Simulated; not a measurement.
# Ti2O3: the cost of one run

Program: an electronic-structure code. Level of theory: DFT PBE, scalar-relativistic, plane waves, PAW. These are calculated values, not measurements.

## Step 1: The starting structure

Symmetry: P2_1/m, No. 11, monoclinic system. Conventional cell: a = 5.156 Å, b = 3.015 Å, c = 7.231 Å, α = 90.00°, β = 101.75°, γ = 90.00°. Ti (site symmetry m) is surrounded by 6 O at 1.93 to 2.16 Å. Ti (site symmetry m) has 6 O at 2.03 to 2.12 Å in its first shell of neighbours. Around O (site symmetry m) lie 5 Ti at 2.08 to 2.16 Å. O (site symmetry m) is surrounded by 3 Ti at 1.93 to 2.03 Å. O (site symmetry m) is surrounded by 4 Ti at 2.01 to 2.07 Å.

Coordinates:

```xyz
60
Lattice="10.3110 0.0000 0.0000 0.0000 9.0449 0.0000 -1.4725 0.0000 7.0799" Properties=species:S:1:pos:R:3 pbc="T T T"
Ti   -0.1498    0.7537    4.6701
Ti   -0.1498    3.7687    4.6701
Ti   -0.1498    6.7837    4.6701
Ti    5.0057    0.7537    4.6701
Ti    5.0057    3.7687    4.6701
Ti    5.0057    6.7837    4.6701
Ti    1.3448    0.7537    0.1667
Ti    1.3448    3.7687    0.1667
Ti    1.3448    6.7837    0.1667
Ti    6.5003    0.7537    0.1667
Ti    6.5003    3.7687    0.1667
Ti    6.5003    6.7837    0.1667
Ti    2.3382    2.2612    6.9132
Ti    2.3382    5.2762    6.9132
Ti    2.3382    8.2912    6.9132
Ti    7.4937    2.2612    6.9132
Ti    7.4937    5.2762    6.9132
Ti    7.4937    8.2912    6.9132
Ti    3.8328    2.2612    2.4097
Ti    3.8328    5.2762    2.4097
Ti    3.8328    8.2912    2.4097
Ti    8.9883    2.2612    2.4097
Ti    8.9883    5.2762    2.4097
Ti    8.9883    8.2912    2.4097
O    -0.9426    2.2612    6.0046
O    -0.9426    5.2762    6.0046
O    -0.9426    8.2912    6.0046
O     4.2129    2.2612    6.0046
O     4.2129    5.2762    6.0046
O     4.2129    8.2912    6.0046
O     0.3429    2.2612    3.5736
O     0.3429    5.2762    3.5736
O     0.3429    8.2912    3.5736
O     5.4985    2.2612    3.5736
O     5.4985    5.2762    3.5736
O     5.4985    8.2912    3.5736
O     1.4400    0.7537    5.8956
O     1.4400    3.7687    5.8956
O     1.4400    6.7837    5.8956
O     6.5955    0.7537    5.8956
O     6.5955    3.7687    5.8956
O     6.5955    6.7837    5.8956
O     2.2430    2.2612    1.1842
O     2.2430    5.2762    1.1842
O     2.2430    8.2912    1.1842
O     7.3985    2.2612    1.1842
O     7.3985    5.2762    1.1842
O     7.3985    8.2912    1.1842
O     3.3400    0.7537    3.5062
O     3.3400    3.7687    3.5062
O     3.3400    6.7837    3.5062
O     8.4955    0.7537    3.5062
O     8.4955    3.7687    3.5062
O     8.4955    6.7837    3.5062
O     4.6256    0.7537    1.0752
O     4.6256    3.7687    1.0752
O     4.6256    6.7837    1.0752
O     9.7811    0.7537    1.0752
O     9.7811    3.7687    1.0752
O     9.7811    6.7837    1.0752
```

The runs take a perfect supercell of 60 atoms; the defect goes to fractional position (0.030, 0.250, 0.848).

## Step 2: The perfect supercell

Input file input.yaml:

```yaml
crystal:
  lattice:
    - [10.311007, 0.0, 0.0]
    - [0.0, 9.044902, 0.0]
    - [-1.472514, 0.0, 7.079878]
  atoms:
    - { symbol: Ti, position: [0.079672, 0.083333, 0.659634] }
    - { symbol: Ti, position: [0.079672, 0.416667, 0.659634] }
    - { symbol: Ti, position: [0.079672, 0.75, 0.659634] }
    - { symbol: Ti, position: [0.579672, 0.083333, 0.659634] }
    - { symbol: Ti, position: [0.579672, 0.416667, 0.659634] }
    - { symbol: Ti, position: [0.579672, 0.75, 0.659634] }
    - { symbol: Ti, position: [0.133788, 0.083333, 0.023548] }
    - { symbol: Ti, position: [0.133788, 0.416667, 0.023548] }
    - { symbol: Ti, position: [0.133788, 0.75, 0.023548] }
    - { symbol: Ti, position: [0.633788, 0.083333, 0.023548] }
    - { symbol: Ti, position: [0.633788, 0.416667, 0.023548] }
    - { symbol: Ti, position: [0.633788, 0.75, 0.023548] }
    - { symbol: Ti, position: [0.366212, 0.25, 0.976452] }
    - { symbol: Ti, position: [0.366212, 0.583333, 0.976452] }
    - { symbol: Ti, position: [0.366212, 0.916667, 0.976452] }
    - { symbol: Ti, position: [0.866212, 0.25, 0.976452] }
    - { symbol: Ti, position: [0.866212, 0.583333, 0.976452] }
    - { symbol: Ti, position: [0.866212, 0.916667, 0.976452] }
    - { symbol: Ti, position: [0.420328, 0.25, 0.340366] }
    - { symbol: Ti, position: [0.420328, 0.583333, 0.340366] }
    - { symbol: Ti, position: [0.420328, 0.916667, 0.340366] }
    - { symbol: Ti, position: [0.920328, 0.25, 0.340366] }
    - { symbol: Ti, position: [0.920328, 0.583333, 0.340366] }
    - { symbol: Ti, position: [0.920328, 0.916667, 0.340366] }
    - { symbol: O, position: [0.029706, 0.25, 0.848129] }
    - { symbol: O, position: [0.029706, 0.583333, 0.848129] }
    - { symbol: O, position: [0.029706, 0.916667, 0.848129] }
    - { symbol: O, position: [0.529706, 0.25, 0.848129] }
    - { symbol: O, position: [0.529706, 0.583333, 0.848129] }
    - { symbol: O, position: [0.529706, 0.916667, 0.848129] }
    - { symbol: O, position: [0.105345, 0.25, 0.50476] }
    - { symbol: O, position: [0.105345, 0.583333, 0.50476] }
    - { symbol: O, position: [0.105345, 0.916667, 0.50476] }
    - { symbol: O, position: [0.605345, 0.25, 0.50476] }
    - { symbol: O, position: [0.605345, 0.583333, 0.50476] }
    - { symbol: O, position: [0.605345, 0.916667, 0.50476] }
    - { symbol: O, position: [0.258582, 0.083333, 0.832732] }
    - { symbol: O, position: [0.258582, 0.416667, 0.832732] }
    - { symbol: O, position: [0.258582, 0.75, 0.832732] }
    - { symbol: O, position: [0.758582, 0.083333, 0.832732] }
    - { symbol: O, position: [0.758582, 0.416667, 0.832732] }
    - { symbol: O, position: [0.758582, 0.75, 0.832732] }
    - { symbol: O, position: [0.241418, 0.25, 0.167268] }
    - { symbol: O, position: [0.241418, 0.583333, 0.167268] }
    - { symbol: O, position: [0.241418, 0.916667, 0.167268] }
    - { symbol: O, position: [0.741418, 0.25, 0.167268] }
    - { symbol: O, position: [0.741418, 0.583333, 0.167268] }
    - { symbol: O, position: [0.741418, 0.916667, 0.167268] }
    - { symbol: O, position: [0.394655, 0.083333, 0.49524] }
    - { symbol: O, position: [0.394655, 0.416667, 0.49524] }
    - { symbol: O, position: [0.394655, 0.75, 0.49524] }
    - { symbol: O, position: [0.894655, 0.083333, 0.49524] }
    - { symbol: O, position: [0.894655, 0.416667, 0.49524] }
    - { symbol: O, position: [0.894655, 0.75, 0.49524] }
    - { symbol: O, position: [0.470294, 0.083333, 0.151871] }
    - { symbol: O, position: [0.470294, 0.416667, 0.151871] }
    - { symbol: O, position: [0.470294, 0.75, 0.151871] }
    - { symbol: O, position: [0.970294, 0.083333, 0.151871] }
    - { symbol: O, position: [0.970294, 0.416667, 0.151871] }
    - { symbol: O, position: [0.970294, 0.75, 0.151871] }
basis:
  ecutwfc: 420
  fft_grid_basis: typed
kpoints:
  mp_grid: { grid: [1, 1, 2] }
hamiltonian:
  xc: pbe
  pseudopotentials: { kind: paw }
scf:
  occupations: { method: gaussian, width: 0.05 }
output:
  forces: true
  stress: false
  eigenvalues: true
  bader: false
  write_density: true
  volumetric_format: npy
```

Launch:

```bash
$ dft run input.yaml --threads 8 --pin off --max-ram 16384MiB --backend cpu --events-out ev --progress --plain --runs-dir out
```

Q: Estimate wall time and peak memory on 8 threads of Arm Neoverse V1, shared host.

About 6.3 s, with a peak of 2.2 GiB.
